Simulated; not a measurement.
# C2H7NOS2W: a spread of methods and bases, part 2 of 2

Gaussian basis; the settings change from run to run.

### Step 8. B2GP-PLYP/x2c-TZVPPall

Set apart from the defaults: unrestricted orbitals, atoms shaken by 0.15 Å, a grid of angular degree 11, the search for lower states set to light.

in.yaml reads:

```yaml
crystal:
  periodic: [false, false, false]
  atoms:
    - {symbol: C, position_ang: [-0.429239, 0.064459, 1.706364]}
    - {symbol: N, position_ang: [0.302033, 0.067758, 0.314514]}
    - {symbol: C, position_ang: [1.313557, -0.936854, 0.341020]}
    - {symbol: W, position_ang: [-0.756345, 0.910349, -1.057891]}
    - {symbol: O, position_ang: [-1.805827, -0.126085, -2.216657]}
    - {symbol: S, position_ang: [-1.642206, 2.792543, -0.710534]}
    - {symbol: S, position_ang: [1.200079, 1.270562, -2.436774]}
    - {symbol: H, position_ang: [-0.765027, -0.778154, 1.831071]}
    - {symbol: H, position_ang: [-1.301125, 0.536128, 1.556825]}
    - {symbol: H, position_ang: [0.388437, 0.330251, 2.419316]}
    - {symbol: H, position_ang: [1.862191, -0.314140, 0.589232]}
    - {symbol: H, position_ang: [0.943326, -1.889363, 0.657650]}
    - {symbol: H, position_ang: [1.663790, -0.913048, -0.759349]}
    - {symbol: H, position_ang: [-1.439373, -0.419740, -3.065390]}
basis:
  gaussian: {orbitals: x2c-TZVPPall, final_grid: {core_spheres: 5, valence_spheres: 4, degree: 11}}
magnetization: {spin_polarized: true, initial_magnetization: 0}
hamiltonian: {xc: {name: B2GP-PLYP}}
scf: {lower_state_search: light}
output: {forces: true}
```

Started as:

```bash
dft run in.yaml --threads 2 --pin off --events-out ev --progress --plain --max-ram 22528MiB --backend cuda --devices 0, --max-vram 18GiB
```

What it wrote, shortened:

```text
Functional definition: B2GP-PLYP
  name "B2GP-PLYP"
  cite "Karton, Tarnopolsky, Lamère, Schatz & Martin, J. Phys. Chem. A 112, 12868 (2008) doi:10.1021/jp801805p"
  cite "Becke, Phys. Rev. A 38, 3098 (1988) doi:10.1103/PhysRevA.38.3098"
  cite "Lee, Yang & Parr, Phys. Rev. B 37, 785 (1988) doi:10.1103/PhysRevB.37.785"
[...]
2633 factors; integrals over basis functions are off by at most 9.7e-4 eV
[...]
mean field -466722.13060552 eV, -17151.7219441304 hartree, gradient 3.1e-6 eV, S^2 0.598506; 15 other end points of the search recorded, 0 dependent functions left out
37 core orbitals not correlated: weight in the atoms' cores, before any rotation towards them, 1.000 or more for the frozen orbitals, at most 0.000 for the correlated occupied ones
reference -466722.13075022 eV, -17151.7219494479 hartree; 33, 33 occupied and 333, 333 virtual orbitals, 2633 factors
[...]
Atom 4 at    -1.805827    -0.126085    -2.216657 Å, force    -0.041793     0.255160     0.765154 eV/Å
Atom 5 at    -1.642206     2.792543    -0.710534 Å, force    -0.292305    -0.371349     1.091640 eV/Å
Atom 6 at     1.200079     1.270562    -2.436774 Å, force    -6.971082    -0.845225     4.378374 eV/Å
Atom 7 at    -0.765027    -0.778154     1.831071 Å, force    -2.570827    -9.518649     1.561854 eV/Å
Atom 8 at    -1.301125     0.536128     1.556825 Å, force    -2.544864     3.279319     0.493485 eV/Å
Atom 9 at     0.388437     0.330251     2.419316 Å, force    -1.519591     0.325778    -0.133364 eV/Å
Atom 10 at     1.862191    -0.314140     0.589232 Å, force    11.607311     8.151101     6.619155 eV/Å
Atom 11 at     0.943326    -1.889363     0.657650 Å, force     0.786293    -0.246536     0.778297 eV/Å
Atom 12 at     1.663790    -0.913048    -0.759349 Å, force    -0.727227    -1.072355     1.510203 eV/Å
Atom 13 at    -1.439373    -0.419740    -3.065390 Å, force    -0.095715     0.119516     0.534792 eV/Å
Dipole moment:    -0.462368    -0.864349     0.946157 e Å
```

It took 50 s on 1 × H100 (card shared with other runs) with 2 threads of AMD EPYC 7R13, shared host; peak host memory 3.9 GiB.

Largest force 15.652 eV/Å, dipole 6.54 D, ⟨S²⟩ 0.599. The spin excess of 0.60 shows a contaminated determinant.

### Step 9. wB97M-V/x2c-TZVPPall

This run has multiplicity 3, coordinates scaled by 1.05, high accuracy.

in.yaml reads:

```yaml
crystal:
  periodic: [false, false, false]
  atoms:
    - {symbol: C, position_ang: [-0.381822, 0.047334, 1.795734]}
    - {symbol: N, position_ang: [0.147210, -0.031505, 0.368679]}
    - {symbol: C, position_ang: [1.343638, -0.970647, 0.252072]}
    - {symbol: W, position_ang: [-0.579565, 0.958357, -1.227675]}
    - {symbol: O, position_ang: [-1.788893, -0.262745, -2.214971]}
    - {symbol: S, position_ang: [-1.727131, 2.734517, -0.493886]}
    - {symbol: S, position_ang: [1.129689, 1.576518, -2.536627]}
    - {symbol: H, position_ang: [-0.721231, -0.993934, 2.149999]}
    - {symbol: H, position_ang: [-1.265922, 0.765908, 1.862284]}
    - {symbol: H, position_ang: [0.449038, 0.413554, 2.503984]}
    - {symbol: H, position_ang: [2.201367, -0.605127, 0.927784]}
    - {symbol: H, position_ang: [1.047039, -2.032089, 0.583623]}
    - {symbol: H, position_ang: [1.728621, -1.017463, -0.823040]}
    - {symbol: H, position_ang: [-1.582049, -0.582689, -3.147950]}
basis:
  gaussian: {orbitals: x2c-TZVPPall}
magnetization: {spin_polarized: true, initial_magnetization: 2}
hamiltonian: {xc: {name: wB97M-V}}
accuracy: high
output: {forces: true}
```

Launched as before.

What it wrote:

```text
Functional definition: wB97M-V
  name "wB97M-V"
  cite "Mardirossian & Head-Gordon, J. Chem. Phys. 144, 214110 (2016) doi:10.1063/1.4952647"
  cite "Becke, J. Chem. Phys. 107, 8554 (1997) doi:10.1063/1.475007"
  cite "Vydrov & Van Voorhis, J. Chem. Phys. 133, 244103 (2010) doi:10.1063/1.3521275"
  # Of w^i u^j: cxij and so on, Table III.
  parameter omega = 0.3/bohr
  parameter cx = 0.15
  parameter cx01 = 1.007
  parameter cx10 = 0.259
  parameter css00 = 0.443
  parameter css04 = -1.437
  parameter css10 = -4.535
  parameter css20 = -3.390
  parameter css43 = 4.278
  parameter cos00 = 1.000
  parameter cos10 = 1.358
  parameter cos20 = 2.924
  parameter cos21 = -8.812
  parameter cos60 = -1.390
  parameter cos61 = 9.142
  parameter b = 6.0
  parameter c = 0.01
  gx(w, u) = 1 - cx + cx01*u + cx10*w
  gss(w, u) = css00 + css04*u^4 + css10*w + css20*w^2 + css43*w^4*u^3
  gos(w, u) = cos00 + cos10*w + (cos20 + cos21*u)*w^2 + (cos60 + cos61*u)*w^6
  exchange = spin_sum(e_x_unif_sr(omega)*gx(b97_w, b97_u_x)) + cx*exact_x_sr(omega) + exact_x_lr(omega)
  correlation = spin_sum(e_c_pw_mod_same_spin*gss(b97_w, b97_u_same))
      + integral(e_c_pw_mod_opposite_spin*gos(b97_w_opposite, b97_u_opposite)) + vv10(b, c)
6980 factors; integrals over basis functions are off by at most 1.7e-7 eV
752 factors; integrals over basis functions are off by at most 1.2e-8 eV
mean field evaluation 1: about -466767.9578 eV, gradient 5.1e1 eV
mean field evaluation 2: about -466748.1582 eV, gradient 9.8e1 eV
mean field evaluation 4: about -466777.2445 eV, gradient 6.2e0 eV
mean field evaluation 8: about -466777.5434 eV, gradient 7.0e-1 eV
mean field evaluation 16: about -466777.5598 eV, gradient 4.9e-2 eV
mean field evaluation 32: about -466777.5603 eV, gradient 2.2e-3 eV
mean field evaluation 64: about -466777.5603 eV, gradient 2.1e-5 eV
mean field evaluation 96: about -466777.5603 eV, gradient 1.9e-7 eV
mean field evaluation 128: about -466777.5359 eV, gradient 8.9e-1 eV
mean field -466777.56027637 eV, -17153.7589469624 hartree, gradient 9.8e-8 eV, S^2 2.063827; 6 other end points of the search recorded, 0 dependent functions left out
the calculation of the forces begins
reference -466777.56028396 eV, -17153.7589472416 hartree; 71, 69 occupied and 332, 334 virtual orbitals, 6980 factors
Total energy: -466777.56028396 eV, -17153.7589472416 hartree
Relativity: scalar
Atom 0 at    -0.381822     0.047334     1.795734 Å, force     0.180779    -0.105905    -0.075049 eV/Å
Atom 1 at     0.147210    -0.031505     0.368679 Å, force    -0.079231     0.274623    -0.666564 eV/Å
Atom 2 at     1.343638    -0.970647     0.252072 Å, force    -0.131253     0.000422     0.247251 eV/Å
Atom 3 at    -0.579565     0.958357    -1.227675 Å, force    -0.210822    -2.768109     0.499836 eV/Å
Atom 4 at    -1.788893    -0.262745    -2.214971 Å, force     1.708761     0.629714    -0.599009 eV/Å
Atom 5 at    -1.727131     2.734517    -0.493886 Å, force     0.723160    -0.229486    -0.488769 eV/Å
Atom 6 at     1.129689     1.576518    -2.536627 Å, force    -0.991386     0.217951     0.898561 eV/Å
Atom 7 at    -0.721231    -0.993934     2.149999 Å, force     0.497796     1.505592    -0.571397 eV/Å
Atom 8 at    -1.265922     0.765908     1.862284 Å, force     1.304395    -1.009114    -0.202283 eV/Å
Atom 9 at     0.449038     0.413554     2.503984 Å, force    -1.189990    -0.522243    -1.079052 eV/Å
Atom 10 at     2.201367    -0.605127     0.927784 Å, force    -1.280597    -0.491231    -0.978816 eV/Å
Atom 11 at     1.047039    -2.032089     0.583623 Å, force     0.402832     1.552359    -0.486698 eV/Å
Atom 12 at     1.728621    -1.017463    -0.823040 Å, force    -0.639518     0.146749     1.520077 eV/Å
Atom 13 at    -1.582049    -0.582689    -3.147950 Å, force    -0.294926     0.798678     1.981911 eV/Å
Dipole moment:     0.187006    -0.537249     0.250316 e Å
```

It took 1.8 min on 1 × H100 (card shared with other runs) with 2 threads of AMD EPYC 7R13, shared host; peak host memory 2.9 GiB.

Largest force 2.821 eV/Å, dipole 2.99 D, ⟨S²⟩ 2.064.

### Step 10. B3LYP5/ANO-RCC-VTZP

in.yaml reads:

```yaml
crystal:
  periodic: [false, false, false]
  atoms:
    - {symbol: C, position_ang: [-0.363640, 0.045080, 1.710222]}
    - {symbol: N, position_ang: [0.140200, -0.030005, 0.351122]}
    - {symbol: C, position_ang: [1.279656, -0.924426, 0.240069]}
    - {symbol: W, position_ang: [-0.551966, 0.912721, -1.169215]}
    - {symbol: O, position_ang: [-1.703708, -0.250234, -2.109496]}
    - {symbol: S, position_ang: [-1.644886, 2.604302, -0.470368]}
    - {symbol: S, position_ang: [1.075894, 1.501446, -2.415835]}
    - {symbol: H, position_ang: [-0.686887, -0.946604, 2.047618]}
    - {symbol: H, position_ang: [-1.205640, 0.729437, 1.773604]}
    - {symbol: H, position_ang: [0.427655, 0.393861, 2.384747]}
    - {symbol: H, position_ang: [2.096540, -0.576311, 0.883604]}
    - {symbol: H, position_ang: [0.997180, -1.935322, 0.555832]}
    - {symbol: H, position_ang: [1.646306, -0.969012, -0.783847]}
    - {symbol: H, position_ang: [-1.506714, -0.554942, -2.998047]}
basis:
  gaussian: {orbitals: ANO-RCC-VTZP}
hamiltonian: {xc: {name: B3LYP5}}
output: {forces: true}
```

Same command.

What it wrote, shortened:

```text
Functional definition: B3LYP5
  name "B3LYP5"
  cite "Stephens, Devlin, Chabalowski & Frisch, J. Phys. Chem. 98, 11623 (1994) doi:10.1021/j100096a001"
  cite "Becke, Phys. Rev. A 38, 3098 (1988) doi:10.1103/PhysRevA.38.3098"
  cite "Lee, Yang & Parr, Phys. Rev. B 37, 785 (1988) doi:10.1103/PhysRevB.37.785"
  cite "Vosko, Wilk & Nusair, Can. J. Phys. 58, 1200 (1980) doi:10.1139/p80-159"
[...]
3206 factors; their error is unknown
[...]
mean field -466802.03862849 eV, -17154.6585098109 hartree, gradient 2.6e-5 eV, S^2 0.000000; 0 other end points of the search recorded, 0 dependent functions left out
[...]
reference -466802.03898800 eV, -17154.6585230227 hartree; 70, 70 occupied and 320, 320 virtual orbitals, 3206 factors
Total energy: -466802.03898800 eV, -17154.6585230227 hartree
Relativity: scalar
[...]
Atom 4 at    -1.703708    -0.250234    -2.109496 Å, force    -0.138849    -0.122964    -0.083808 eV/Å
Atom 5 at    -1.644886     2.604302    -0.470368 Å, force    -0.141726     0.189039     0.054059 eV/Å
Atom 6 at     1.075894     1.501446    -2.415835 Å, force     0.172982     0.078259    -0.156941 eV/Å
Atom 7 at    -0.686887    -0.946604     2.047618 Å, force     0.011877     0.052270     0.004755 eV/Å
Atom 8 at    -1.205640     0.729437     1.773604 Å, force     0.068436    -0.069903     0.023181 eV/Å
Atom 9 at     0.427655     0.393861     2.384747 Å, force    -0.044530    -0.020726    -0.011431 eV/Å
Atom 10 at     2.096540    -0.576311     0.883604 Å, force    -0.024837    -0.033110    -0.026768 eV/Å
Atom 11 at     0.997180    -1.935322     0.555832 Å, force     0.032870     0.040015    -0.013704 eV/Å
Atom 12 at     1.646306    -0.969012    -0.783847 Å, force    -0.016386    -0.023555     0.100296 eV/Å
Atom 13 at    -1.506714    -0.554942    -2.998047 Å, force    -0.024373    -0.040751    -0.056356 eV/Å
Dipole moment:     0.213171    -0.750200     0.318914 e Å
```

Wall time 17 s (1 × H100 (card shared with other runs) with 2 threads of AMD EPYC 7R13, shared host); peak host memory 1.9 GiB.

Largest force 0.413 eV/Å, dipole 4.05 D.

### Step 11. All runs side by side

| level | charge | multiplicity | geometry | functions | energy (eV) | time |
| --- | --- | --- | --- | --- | --- | --- |
| B2PLYP/def2-mTZVP | 0 | 1 | shaken | 182 | -29210.174 | 32 s |
| PBE0-DH/def2-SVPD | 0 | 1 | relaxed | 228 | -29197.975 | 38 s |
| RPBE/def2-TZVPD | 0 | 1 | shaken | 349 | -29223.944 | 12 s |
| r2SCAN/def2-TZVPP | 0 | 1 | relaxed, point charge | 362 | -29226.784 | 4 s |
| PBEsol/def2-TZVPP | 0 | 1 | shaken | 362 | -29156.407 | 3.4 s |
| wB97X-V/def2-TZVPD | -1 | 2 | shaken | 349 | -29221.918 | 15 s |
| B2GP-PLYP/x2c-TZVPPall | 0 | 1 | shaken | 403 | -466743.006 | 50 s |
| wB97M-V/x2c-TZVPPall | 0 | 3 | scaled | 403 | -466777.560 | 1.8 min |
| B3LYP5/ANO-RCC-VTZP | 0 | 1 | relaxed | 390 | -466802.039 | 17 s |

### Step 12. Summary of results

This closing draws on all 2 parts.

```
                                         quantity                          value
                                             runs                              9
                                         quickest       PBEsol/def2-TZVPP, 3.4 s
                                          slowest  wB97M-V/x2c-TZVPPall, 1.8 min
spread of total energies, same state and geometry                    437604.1 eV
                  dipole, same state and geometry                 4.05 to 4.16 D
```

What this shows: Run time spans a factor of 31, from PBEsol/def2-TZVPP to wB97M-V/x2c-TZVPPall. The jobs differ in tasks and options as well as level. The totals spread over 437604 eV; they can't be compared across methods or bases. Some of these runs are scalar-relativistic and others not, which shifts the totals of all-electron atoms past neon by eV; core potentials, where a basis has them, take the core out of the total altogether. At the PBE0-D4/def2-TZVP geometry and in the same state, runs without warnings or point charges leave forces up to 0.41 eV/Å (B3LYP5/ANO-RCC-VTZP), against 16.6 eV/Å where the atoms were moved.
